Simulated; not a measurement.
# NbAu2 under changes of volume

One of the cells (16.687 Å³/atom); the others are scaled copies at fixed shape and fractional positions:

```
Au Nb
1.0
     4.61000    0.00000    0.00000
    -2.30500    3.99238    0.00000
     0.00000    0.00000    2.72000
Au Nb
2 1
Cartesian
  2.3050 1.3308 1.3600
  0.0000 2.6616 1.3600
  0.0000 0.0000 0.0000
```

- Program: an electronic-structure code
- Functional: PBEsol
- Potentials or basis: built-in PAW
- Cutoff: 420 eV (not typed: the program's choice for these potentials)
- k mesh: 7 × 7 × 10
- Occupations: fermi-dirac, width 0.05 eV
- Spin: no spin polarisation

```tsv
volume (Å³/atom)	energy over the lowest point (meV/atom)	pressure (GPa)
15.686	?	?
16.020	26.83	11.5
16.353	8.35	6.4
16.687	0.00	1.8
17.021	0.64	-2.3
17.355	9.22	-5.9
17.688	24.85	-9.1
```

Problem. What does the run at 15.686 Å³/atom give?

Solution. Energy over the lowest point 56.75 meV/atom; pressure 17.4 GPa.

Worked out: A Birch-Murnaghan fit of order 3 (a polynomial in V^(-2/3)) to the other rows has its minimum at 16.83 Å³/atom with B0 = V·E''(V) = 206 GPa and B' = 5.1 at fixed shape and positions, which overstates the stiffness. It gives 56.81 meV/atom at 15.686 Å³/atom, against the run's 56.75, and -dE/dV = 17.4 GPa, against 17.4.

Energies are extrapolated to zero smearing.

Caveats: the PAW data sets come from PBE, with cores solved anew for the run's functional, which leaves a small shift of forces and pressure.

Cost: 7 timed runs behind this (PBEsol single point; inputs of 3 atoms) took 2.5 to 3.8 s of wall time each (median 2.7 s), on one thread of Intel Xeon at 2.3 GHz. Launch command: `dft run input.yaml --threads 1 --pin off --max-ram 3584MiB --backend cpu --events-out ev --progress --plain --runs-dir out`. The hosts were shared with other jobs. The program was a development build.
